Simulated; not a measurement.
# TmN: a trial structure relaxed

The task: take a trial cell of TmN to zero force and stress.

Method: DFT PBE, scalar-relativistic, plane waves, PAW; 4f electrons in the core of a trivalent norm-conserving potential.

### 1 The structure to begin with

The structure is cubic, space group F-43m (No. 216). The conventional cell has a = 5.039 Å, b = 5.039 Å, c = 5.039 Å, α = 90.00°, β = 90.00°, γ = 90.00°. Around Tm (site symmetry -43m) lie 4 N at 2.18 Å. N (site symmetry -43m) has 4 Tm at 2.18 Å in its first shell of neighbours.

Coordinates:

```xyz
2
Lattice="0.0000 2.5196 2.5196 2.5196 0.0000 2.5196 2.5196 2.5196 0.0000" Properties=species:S:1:pos:R:3 pbc="T T T"
Tm    3.7794    3.7794    3.7794
N     0.0000    0.0000    0.0000
```

A structure generator made this guess: species swapped into a database cell of BeS (F-43m, No. 216), with N on the Be sites and Tm on the S sites. Lengths come from tabulated atomic sizes and are only a guess.

### 2 A first look at the guess

input.yaml

```yaml
crystal:
  lattice:
    - [0.0, 2.51960675, 2.51960675]
    - [2.51960675, 0.0, 2.51960675]
    - [2.51960675, 2.51960675, 0.0]
  atoms:
    - { symbol: Tm, position: [0.75, 0.75, 0.75] }
    - { symbol: "N", position: [0.0, 0.0, 0.0] }
basis:
  ecutwfc: 690
kpoints:
  mp_grid: { grid: [6, 6, 6] }
hamiltonian:
  xc: pbe
  pseudopotentials:
    kind: paw
    paw: { Tm: "pseudopotentials/pbe/nc/lanthanide_3plus/Tm.nc.paw" }
scf:
  occupations: { method: gaussian, width: 0.1 }
  lower_state_search: "off"
output:
  forces: true
  stress: true
  eigenvalues: true
```

The run is started by

```bash
$ dft run input.yaml --threads 1 --pin off --max-ram 2560MiB --backend cpu --events-out ev --progress --plain --runs-dir out
```

The log of the run:

```text
Warning: RAYON_NUM_THREADS=1 ignored (pool sized by the plan → 1); use --threads N
Tm: read from a norm-conserving record beside PAW files; such a site has no one-centre terms, and under a hybrid no exact exchange with its core (scaled_semilocal), whatever hamiltonian.pseudopotentials.frozen_core_exchange says
Engine: dft, x86_64-unknown-linux-gnu
Pseudopotentials: kind: paw
Pseudopotential: Tm, nc, valence charge 11, recommended cutoff 680.284656 eV (normal), <dir>
Pseudopotential: N, paw, valence charge 5, recommended cutoff 420 eV (normal), N.paw
Functional definition: PBE
  parameter kappa = 0.804
  parameter beta = 0.06672455060314922
  exchange = pbe_x(kappa = kappa, mu = beta*pi^2/3)
  correlation = pbe_c(beta = beta)
Crystal: 2 atoms, lattice volume = 31.991 Å³
Basis set: ecut = 690 eV, 1363 PW (Γ), exchange–correlation on 64×64×64 points (8 copies of the dense FFT grid, shifted against one another)
Bands: 12, of which v1, the nominal top of the filled ones, is band 8 counted from 1 (7 counted from 0)
Symmetry: 24 space group operations
Space group: F-43m (ITA 216), of the structure as read, at distance tolerance 3.2e-5 Å
k-points: 16 of 216 (time reversal used)
Non-local potential: Tm, projectors of the file, l = 0: 2, l = 1: 2, l = 2: 2, l = 3: 1
Non-local potential: N, projectors of the file, l = 0: 2, l = 1: 2, l = 2: 1
PAW form: soft (Blöchl's): semilocal exchange-correlation on the pseudo side does not see the compensation charge
PAW one-centre angular grid: N, 110 points (default); XC on 64 Gauss nodes
Initial density: superposition of atomic densities (chi_scale 0.1, normalization cell, long waves kept (reshape's long-wave potential 0.00 eV rms))
Initial wavefunctions: pseudopotential atomic-orbital guess
Functional: x = pbe(κ = 0.804, μ = 0.2195149727645171), c = pbe(β = 0.06672455060314922)
SCF iter   1: F=—  HF=-1635.698077 eV  |F-HF|=—  |Δ(HF+E_count)|=         —  Δρ=8.29e-2  dr2=3.37e0  ethr=3.10e-3  ⟨swp⟩=5.0  Hψ=984  notcnv=0
preconditioner: auto → none  [insulator: Δε(μ)=3.462 eV  Ē_g=18.931 eV  σ=0.100 eV  W_gap=1.00  n_scr=8 (ndim 8)  ℏωp=24.6 eV  f_vac=0.000  D(μ)=0.00/eV (n_scr^D=0)  ε∞_Penn≈2.7]
SCF iter   2: F=—  HF=-1635.323231 eV  |F-HF|=—  |Δ(HF+E_count)|=   3.75e-1  Δρ=8.17e-2  dr2=1.93e0  ethr=3.10e-3  ⟨swp⟩=3.0  Hψ=499  notcnv=0
SCF iter   3: F=—  HF=-1634.900417 eV  |F-HF|=—  |Δ(HF+E_count)|=   4.23e-1  Δρ=1.90e-2  dr2=8.89e-2  ethr=3.10e-3  ⟨swp⟩=2.2  Hψ=338  notcnv=0
SCF iter   4: F=—  HF=-1634.897362 eV  |F-HF|=—  |Δ(HF+E_count)|=   3.05e-3  Δρ=2.00e-3  dr2=7.40e-4  ethr=5.55e-4  ⟨swp⟩=2.4  Hψ=372  notcnv=0
SCF iter   5: F=—  HF=-1634.897950 eV  |F-HF|=—  |Δ(HF+E_count)|=   5.88e-4  Δρ=4.29e-4  dr2=2.17e-5  ethr=4.62e-6  ⟨swp⟩=2.6  Hψ=306  notcnv=0
SCF iter   6: F=—  HF=-1634.897973 eV  |F-HF|=—  |Δ(HF+E_count)|=   2.31e-5  Δρ=4.76e-5  dr2=4.76e-7  ethr=1.36e-7  ⟨swp⟩=2.6  Hψ=304  notcnv=0
SCF iter   7: F=-1634.897973 eV  HF=-1634.897973 eV  |F-HF|=1.88e-9  |Δ(HF+E_count)|=   1.81e-7  Δρ=7.09e-6  dr2=6.24e-9  ethr=6.25e-10  ⟨swp⟩=5.4  Hψ=940  notcnv=0
SCF 1 converged in 7 iterations: F = -1634.897973 eV  dr2 = 6.24e-9
SCF converged after 7 iterations
Free energy (F): -1634.897973 eV
Harris-Foulkes:  -1634.897973 eV  (|F-HF|=1.88e-9)
Internal energy: -1634.897973 eV  (E = F + TS)
E sigma→0 (E₀):  -1634.897973 eV
Fermi energy:    10.953360 eV
--- Per-component energies (eV) ---
  E_band       = -110.186389
  E_kinetic    = 448.575929
  E_local      = -767.033688  (includes V_loc(G=0)·N_el)
  E_nonlocal   = 28.281950
  E_hartree    = 244.948110
  E_xc         = -380.066474
  E_vxc        = -290.940583  (∫ρ·V_xc dr)
  E_paw        = -127.171791  (= ΣΔE_a)
  E_vpaw       = -18.967032  (= ΣTr[D̂ρ^β])
  E_aug_tail   = 0.000002  (compensation charges beyond the density's cutoff)
  E_ewald      = -1082.432012
  E_smearing   = -0.000000  (= −TS)
  E_closure    = 0.000000  (closes the sum)
  Σ components = -1634.897973   (vs F -1634.897973, Δ=0.00e0)
--- Forces (eV/Å), atoms counted from 1 ---
  atom   1  Tm     0.00000000    -0.00000000    -0.00000000
  atom   2  N     -0.00000000     0.00000000     0.00000000
  max |Σ_I F_I| component: 3.70e-17 eV/Å
--- Stress (GPa, compression-positive) ---
       10.102462       0.000000      -0.000000
        0.000000      10.102462       0.000000
       -0.000000       0.000000      10.102462
  P = ⅓ Tr σ = 10.1025 GPa (101.025 kbar)
--- Band table (eV; the first three rows and the last of 16) ---
  k-point 0: bands = ["-39.8555", "-12.6373", "-12.6373", "-12.6373", "-2.6352", "7.9693", "7.9693", "7.9693", "12.0675", "16.1363", "16.1363", "19.7732"]
  k-point 1: bands = ["-39.8462", "-12.8451", "-12.6608", "-12.6608", "-2.3152", "7.5480", "8.1510", "8.1510", "13.3304", "15.7015", "15.7015", "19.1166"]
  k-point 2: bands = ["-39.8274", "-13.2273", "-12.7080", "-12.7080", "-1.7768", "7.5544", "8.4464", "8.4464", "14.7442", "15.7773", "15.7773", "18.0317"]
  k-point 15: bands = ["-39.8056", "-13.3227", "-12.9765", "-12.8848", "-1.1602", "7.3015", "8.9713", "9.8281", "12.2136", "15.0239", "17.5628", "18.7998"]
```

Run time: 1.8 s. Hardware: 1 thread of Intel Xeon at 2.50GHz (Skylake/Cascade Lake), shared host; peak memory 0.29 GiB.

From the probe: pressure 10.1 GPa, largest force 0.00 eV/Å, gap on this mesh 2.24 eV. A cheap, loose relaxation comes first.

### 3 A loose first relaxation

Edit input.yaml of step 2 so:

```diff
@@ -24 +24,6 @@
   eigenvalues: true
+relax:
+  adjacent_minimum: "off"
+  f_tol: 0.04
+  max_steps: 70
+  cell: { stress_tol: 0.4 }
```

The run is started by

```bash
$ dft run input.yaml --threads 1 --pin off --max-ram 2560MiB --backend cpu --events-out ev --progress --plain --runs-dir out
```

The log of the run:

```text
Warning: RAYON_NUM_THREADS=1 ignored (pool sized by the plan → 1); use --threads N
Tm: read from a norm-conserving record beside PAW files; such a site has no one-centre terms, and under a hybrid no exact exchange with its core (scaled_semilocal), whatever hamiltonian.pseudopotentials.frozen_core_exchange says
[... 9 set-up lines as earlier in the session ...]
Crystal: 2 atoms, lattice volume = 31.991 Å³
Basis set: ecut = 690 eV, 1363 PW (Γ), exchange–correlation on 64×64×64 points (8 copies of the dense FFT grid, shifted against one another)
Bands: 12, of which v1, the nominal top of the filled ones, is band 8 counted from 1 (7 counted from 0)
[... 2 set-up lines as earlier in the session ...]
k-points: 16 of 216 (time reversal used)
[... 7 set-up lines as earlier in the session ...]
SCF iter   1: F=—  HF=-1635.698077 eV  |F-HF|=—  |Δ(HF+E_count)|=         —  Δρ=8.29e-2  dr2=3.37e0  ethr=3.10e-3  ⟨swp⟩=5.0  Hψ=984  notcnv=0
preconditioner: auto → none  [insulator: Δε(μ)=3.462 eV  Ē_g=18.931 eV  σ=0.100 eV  W_gap=1.00  n_scr=8 (ndim 8)  ℏωp=24.6 eV  f_vac=0.000  D(μ)=0.00/eV (n_scr^D=0)  ε∞_Penn≈2.7]
SCF iter   2: F=—  HF=-1635.323231 eV  |F-HF|=—  |Δ(HF+E_count)|=   3.75e-1  Δρ=8.17e-2  dr2=1.93e0  ethr=3.10e-3  ⟨swp⟩=3.0  Hψ=499  notcnv=0
SCF iter   3: F=—  HF=-1634.900417 eV  |F-HF|=—  |Δ(HF+E_count)|=   4.23e-1  Δρ=1.90e-2  dr2=8.89e-2  ethr=3.10e-3  ⟨swp⟩=2.2  Hψ=338  notcnv=0
SCF iter   4: F=—  HF=-1634.897362 eV  |F-HF|=—  |Δ(HF+E_count)|=   3.05e-3  Δρ=2.00e-3  dr2=7.40e-4  ethr=5.55e-4  ⟨swp⟩=2.4  Hψ=372  notcnv=0
SCF iter   5: F=—  HF=-1634.897950 eV  |F-HF|=—  |Δ(HF+E_count)|=   5.88e-4  Δρ=4.29e-4  dr2=2.17e-5  ethr=4.62e-6  ⟨swp⟩=2.6  Hψ=306  notcnv=0
SCF iter   6: F=—  HF=-1634.897973 eV  |F-HF|=—  |Δ(HF+E_count)|=   2.31e-5  Δρ=4.76e-5  dr2=4.76e-7  ethr=1.36e-7  ⟨swp⟩=2.6  Hψ=304  notcnv=0
SCF iter   7: F=-1634.897973 eV  HF=-1634.897973 eV  |F-HF|=1.88e-9  |Δ(HF+E_count)|=   1.81e-7  Δρ=7.09e-6  dr2=6.24e-9  ethr=6.25e-10  ⟨swp⟩=5.4  Hψ=940  notcnv=0
SCF 1 converged in 7 iterations: F = -1634.897973 eV  dr2 = 6.24e-9
relax step   1: F+E_penalty+E_count = -1634.89797315 eV  Δ(F+E_penalty+E_count) = +0.000e0 eV  max|allowed force component| = 4.441e-16 eV/Å  Δτ_max = 0.0000 Å  P = +10.102 GPa  Ω = 31.991 Å³  (7 SCF iters, dr2 threshold 1.00e-7 eV, accepted)
Crystal: 2 atoms, lattice volume = 34.817 Å³
Basis set: ecut = 690 eV, 1459 PW (Γ), exchange–correlation on 64×64×64 points (8 copies of the dense FFT grid, shifted against one another)
Initial density: handed on by an earlier stage of this run
Initial wavefunctions: those handed on with the density
iter 1 solved again at ethr=4.29e-4 eV; its pass at ethr=3.10e-3 eV (dr2=6.86e-2 eV) is discarded
SCF iter   1: F=—  HF=-1634.972054 eV  |F-HF|=—  |Δ(HF+E_count)|=         —  Δρ=1.26e-2  dr2=6.95e-2  ethr=4.29e-4  ⟨swp⟩=1.0  Hψ=1367  notcnv=0
preconditioner: auto → none  [insulator: Δε(μ)=1.894 eV  Ē_g=17.948 eV  σ=0.100 eV  W_gap=1.00  n_scr=8 (ndim 8)  ℏωp=23.5 eV  f_vac=0.000  D(μ)=0.00/eV (n_scr^D=0)  ε∞_Penn≈2.7]
SCF iter   2: F=—  HF=-1634.959791 eV  |F-HF|=—  |Δ(HF+E_count)|=   1.23e-2  Δρ=3.16e-3  dr2=4.60e-3  ethr=4.29e-4  ⟨swp⟩=2.1  Hψ=266  notcnv=0
SCF iter   3: F=—  HF=-1634.959845 eV  |F-HF|=—  |Δ(HF+E_count)|=   5.38e-5  Δρ=8.79e-4  dr2=2.56e-4  ethr=2.88e-5  ⟨swp⟩=2.9  Hψ=298  notcnv=0
SCF iter   4: F=—  HF=-1634.959934 eV  |F-HF|=—  |Δ(HF+E_count)|=   8.96e-5  Δρ=9.17e-5  dr2=2.50e-6  ethr=1.60e-6  ⟨swp⟩=2.1  Hψ=243  notcnv=0
SCF iter   5: F=—  HF=-1634.959933 eV  |F-HF|=—  |Δ(HF+E_count)|=   9.27e-7  Δρ=1.70e-5  dr2=7.35e-8  ethr=1.56e-8  ⟨swp⟩=2.1  Hψ=320  notcnv=0
SCF iter   6: F=-1634.959933 eV  HF=-1634.959933 eV  |F-HF|=1.32e-9  |Δ(HF+E_count)|=   1.02e-7  Δρ=3.15e-6  dr2=3.38e-9  ethr=4.60e-10  ⟨swp⟩=2.4  Hψ=654  notcnv=0
SCF 2 converged in 6 iterations: F = -1634.959933 eV  dr2 = 3.38e-9
relax step   2: F+E_penalty+E_count = -1634.95993329 eV  Δ(F+E_penalty+E_count) = -6.196e-2 eV  max|allowed force component| = 3.423e-16 eV/Å  Δτ_max = 0.0000 Å  P = -1.739 GPa  Ω = 34.817 Å³  energy of the carried Pulay correction = -5.157e-3 eV  (6 SCF iters, dr2 threshold 2.00e-7 eV, accepted)
Crystal: 2 atoms, lattice volume = 34.371 Å³
Basis set: ecut = 690 eV, 1411 PW (Γ), exchange–correlation on 64×64×64 points (8 copies of the dense FFT grid, shifted against one another)
iter 1 solved again at ethr=9.02e-6 eV; its pass at ethr=3.10e-3 eV (dr2=1.44e-3 eV) is discarded
SCF iter   1: F=—  HF=-1634.963638 eV  |F-HF|=—  |Δ(HF+E_count)|=         —  Δρ=1.79e-3  dr2=1.40e-3  ethr=9.02e-6  ⟨swp⟩=2.2  Hψ=1236  notcnv=0
preconditioner: auto → none  [insulator: Δε(μ)=2.045 eV  Ē_g=18.060 eV  σ=0.100 eV  W_gap=1.00  n_scr=8 (ndim 8)  ℏωp=23.7 eV  f_vac=0.000  D(μ)=0.00/eV (n_scr^D=0)  ε∞_Penn≈2.7]
SCF iter   2: F=—  HF=-1634.963382 eV  |F-HF|=—  |Δ(HF+E_count)|=   2.56e-4  Δρ=4.48e-4  dr2=9.10e-5  ethr=8.73e-6  ⟨swp⟩=2.1  Hψ=225  notcnv=0
SCF iter   3: F=—  HF=-1634.963375 eV  |F-HF|=—  |Δ(HF+E_count)|=   6.83e-6  Δρ=1.27e-4  dr2=5.49e-6  ethr=5.69e-7  ⟨swp⟩=2.4  Hψ=277  notcnv=0
iter 4 did not close the SCF: its close was put off for the readings that it lacked (scf_convergence_deferred on its scf_iter line)
SCF iter   4: F=-1634.963377 eV  HF=-1634.963377 eV  |F-HF|=3.39e-8  |Δ(HF+E_count)|=   1.52e-6  Δρ=1.46e-5  dr2=5.21e-8  ethr=3.43e-8  ⟨swp⟩=2.0  Hψ=240  notcnv=0
iter 5 did not close the SCF: its close was put off for the readings that it lacked (scf_convergence_deferred on its scf_iter line)
SCF iter   5: F=-1634.963377 eV  HF=-1634.963377 eV  |F-HF|=1.41e-9  |Δ(HF+E_count)|=   3.97e-8  Δρ=2.33e-6  dr2=1.27e-9  ethr=3.26e-10  ⟨swp⟩=2.4  Hψ=317  notcnv=0
SCF iter   6: F=-1634.963377 eV  HF=-1634.963377 eV  |F-HF|=2.05e-12  |Δ(HF+E_count)|=   1.88e-9  Δρ=3.18e-7  dr2=2.93e-11  ethr=7.92e-12  ⟨swp⟩=1.1  Hψ=516  notcnv=0
SCF 3 converged in 6 iterations: F = -1634.963377 eV  dr2 = 2.93e-11
relax step   3: F+E_penalty+E_count = -1634.96337664 eV  Δ(F+E_penalty+E_count) = -3.443e-3 eV  max|allowed force component| = 3.192e-16 eV/Å  Δτ_max = 0.0000 Å  P = -0.156 GPa  Ω = 34.371 Å³  energy of the carried Pulay correction = -4.373e-3 eV  (6 SCF iters, dr2 threshold 2.00e-7 eV, accepted)
Initial wavefunctions: pseudopotential atomic-orbital guess (no wavefunctions were taken with the density)
iter 1 solved again at ethr=8.53e-8 eV; its pass at ethr=3.10e-3 eV (dr2=1.36e-5 eV) is discarded
SCF iter   1: F=—  HF=-1634.969706 eV  |F-HF|=—  |Δ(HF+E_count)|=         —  Δρ=3.90e-4  dr2=3.21e-6  ethr=8.53e-8  ⟨swp⟩=3.0  Hψ=1568  notcnv=0
preconditioner: auto → none  [insulator: Δε(μ)=2.030 eV  Ē_g=18.051 eV  σ=0.100 eV  W_gap=1.00  n_scr=8 (ndim 8)  ℏωp=23.7 eV  f_vac=0.000  D(μ)=0.00/eV (n_scr^D=0)  ε∞_Penn≈2.7]
SCF iter   2: F=—  HF=-1634.969711 eV  |F-HF|=—  |Δ(HF+E_count)|=   5.19e-6  Δρ=1.95e-4  dr2=7.97e-7  ethr=2.00e-8  ⟨swp⟩=1.0  Hψ=192  notcnv=0
SCF iter   3: F=—  HF=-1634.969713 eV  |F-HF|=—  |Δ(HF+E_count)|=   2.56e-6  Δρ=3.79e-6  dr2=3.62e-9  ethr=4.98e-9  ⟨swp⟩=2.4  Hψ=322  notcnv=0
iter 4 did not close the SCF: its close was put off for the readings that it lacked (scf_convergence_deferred on its scf_iter line)
SCF iter   4: F=-1634.969713 eV  HF=-1634.969713 eV  |F-HF|=4.68e-11  |Δ(HF+E_count)|=  4.87e-11  Δρ=1.18e-6  dr2=1.60e-10  ethr=2.26e-11  ⟨swp⟩=2.0  Hψ=287  notcnv=0
iter 5 did not close the SCF: its close was put off for the readings that it lacked (scf_convergence_deferred on its scf_iter line)
SCF iter   5: F=-1634.969713 eV  HF=-1634.969713 eV  |F-HF|=2.05e-12  |Δ(HF+E_count)|=  1.03e-10  Δρ=2.80e-7  dr2=1.09e-11  ethr=1.00e-12  ⟨swp⟩=2.5  Hψ=283  notcnv=0
SCF iter   6: F=-1634.969713 eV  HF=-1634.969713 eV  |F-HF|=0.00e0  |Δ(HF+E_count)|=  6.59e-12  Δρ=3.69e-8  dr2=2.34e-13  ethr=1.00e-12  ⟨swp⟩=2.0  Hψ=558  notcnv=0
SCF 4 converged in 6 iterations: F = -1634.969713 eV  dr2 = 2.34e-13
relax step   4: F+E_penalty+E_count = -1634.96971345 eV  Δ(F+E_penalty+E_count) = -6.337e-3 eV  max|allowed force component| = 3.238e-16 eV/Å  Δτ_max = 0.0000 Å  P = +0.117 GPa  Ω = 34.371 Å³  stress off target by 1.17e-1 GPa  SCF on the basis re-selected at this cell (its energy is not comparable with the rows above)  (6 SCF iters)
basis re-selected at this cell: Δ(F+E_penalty+E_count) = -6.337e-3 eV, ΔP = +0.273 GPa vs the last step (what re-selecting the basis moved, of the pressure what is left beyond the Pulay correction that the steps carried, after the strain that the cell walked since its last selection, with what the two solves' SCF thresholds leave and, on support functions, any second-order correction that the steps lacked; it is no measure of the basis error at this ecutwfc). This SCF's stress stands 1.17e-1 GPa from its target on what of the cell is left free (relax.cell.stress_tol is 4.00e-1 GPa) and its largest allowed force component is 3.24e-16 eV/Å (relax.f_tol is 4.00e-2 eV/Å): within both
SCF converged after 6 iterations
Free energy (F): -1634.969713 eV
Harris-Foulkes:  -1634.969713 eV  (|F-HF|=0.00e0)
Internal energy: -1634.969713 eV  (E = F + TS)
E sigma→0 (E₀):  -1634.969713 eV
Fermi energy:    9.916822 eV
--- Per-component energies (eV) ---
  E_band       = -125.793814
  E_kinetic    = 444.434506
  E_local      = -799.283119  (includes V_loc(G=0)·N_el)
  E_nonlocal   = 27.985946
  E_hartree    = 254.554396
  E_xc         = -378.831361
  E_vxc        = -289.299452  (∫ρ·V_xc dr)
  E_paw        = -126.980306  (= ΣΔE_a)
  E_vpaw       = -18.740484  (= ΣTr[D̂ρ^β])
  E_aug_tail   = 0.000002  (compensation charges beyond the density's cutoff)
  E_ewald      = -1056.849778
  E_smearing   = -0.000000  (= −TS)
  E_closure    = 0.000000  (closes the sum)
  Σ components = -1634.969713   (vs F -1634.969713, Δ=0.00e0)
--- Forces (eV/Å), atoms counted from 1 ---
  atom   1  Tm     0.00000000    -0.00000000    -0.00000000
  atom   2  N      0.00000000     0.00000000     0.00000000
  max |Σ_I F_I| component: 7.40e-17 eV/Å
--- Stress (GPa, compression-positive) ---
        0.116948      -0.000000      -0.000000
       -0.000000       0.116948       0.000000
       -0.000000       0.000000       0.116948
  P = ⅓ Tr σ = 0.1169 GPa (1.169 kbar)
--- Band table (eV; the first three rows and the last of 16) ---
  k-point 0: bands = ["-41.0642", "-13.8311", "-13.8311", "-13.8311", "-3.3258", "7.2827", "7.2827", "7.2827", "10.9255", "14.9870", "14.9870", "18.3822"]
  k-point 1: bands = ["-41.0578", "-13.9857", "-13.8494", "-13.8494", "-3.0606", "6.8346", "7.4438", "7.4438", "12.1611", "14.5976", "14.5976", "17.7605"]
  k-point 2: bands = ["-41.0448", "-14.2752", "-13.8854", "-13.8854", "-2.5982", "6.7496", "7.7079", "7.7079", "13.5944", "14.6585", "14.6585", "16.6766"]
  k-point 15: bands = ["-41.0297", "-14.3473", "-14.0901", "-14.0193", "-2.0758", "6.5962", "8.1044", "8.8959", "11.2529", "13.9339", "16.2716", "17.3866"]
--- Relaxed structure (3 steps of the walk, 3 accepted, 1 SCFs on fresh bases) ---
  F+E_penalty+E_count = -1634.96971345 eV   max|allowed force component| = 3.238e-16 eV/Å   (the final SCF, on the basis selected at the relaxed cell)
  cell:  # Å, volume = 34.3709 Å³
    - [5.503001795527237e-33, 2.580596656905323, 2.580596656905323]
    - [2.580596656905323, 5.09537203289559e-33, 2.580596656905323]
    - [2.580596656905323, 2.580596656905323, 6.522076202106356e-33]
  atoms:
    - { symbol: Tm, position: [0.7500000000000001, 0.7500000000000001, 0.7500000000000001] }
    - { symbol: N, position: [7.898564366046979e-34, 1.7835467923331886e-34, -1.6561505928808183e-33] }
```

Wall time 13 s (1 thread of Intel Xeon at 2.50GHz (Skylake/Cascade Lake), shared host); peak memory 0.32 GiB.

Step by step:

| step | E - E(step 1) (eV/cell) | largest force component (eV/Å) | pressure (GPa) | volume (Å³) |
| --- | --- | --- | --- | --- |
| 1 | 0.0000 | 0.0000 | 10.10 | 31.99 |
| 2 | -0.0620 | 0.0000 | -1.74 | 34.82 |
| 3 | -0.0654 | 0.0000 | -0.16 | 34.37 |
| 4 | -0.0717 | 0.0000 | 0.12 | 34.37 |

Step 1 is the start. Step 4 repeats the geometry before it on a plane-wave basis chosen anew for that cell, so its energy need not be comparable with the rows above.

Lengths and angles in the start's conventional setting:

|  | before | after | change |
| --- | --- | --- | --- |
| a (Å) | 5.039 | 5.161 | +2.4 % |
| b (Å) | 5.039 | 5.161 | +2.4 % |
| c (Å) | 5.039 | 5.161 | +2.4 % |
| volume (Å³/atom) | 16.00 | 17.19 | +7.4 % |
| shortest distance (Å) | 2.182 | 2.235 | +2.4 % |
| space group (0.01 Å) | F-43m | F-43m | same |

The run keeps the 24 symmetry operations of the start, so it could not have lowered the symmetry.

[end of part 1 of 2]
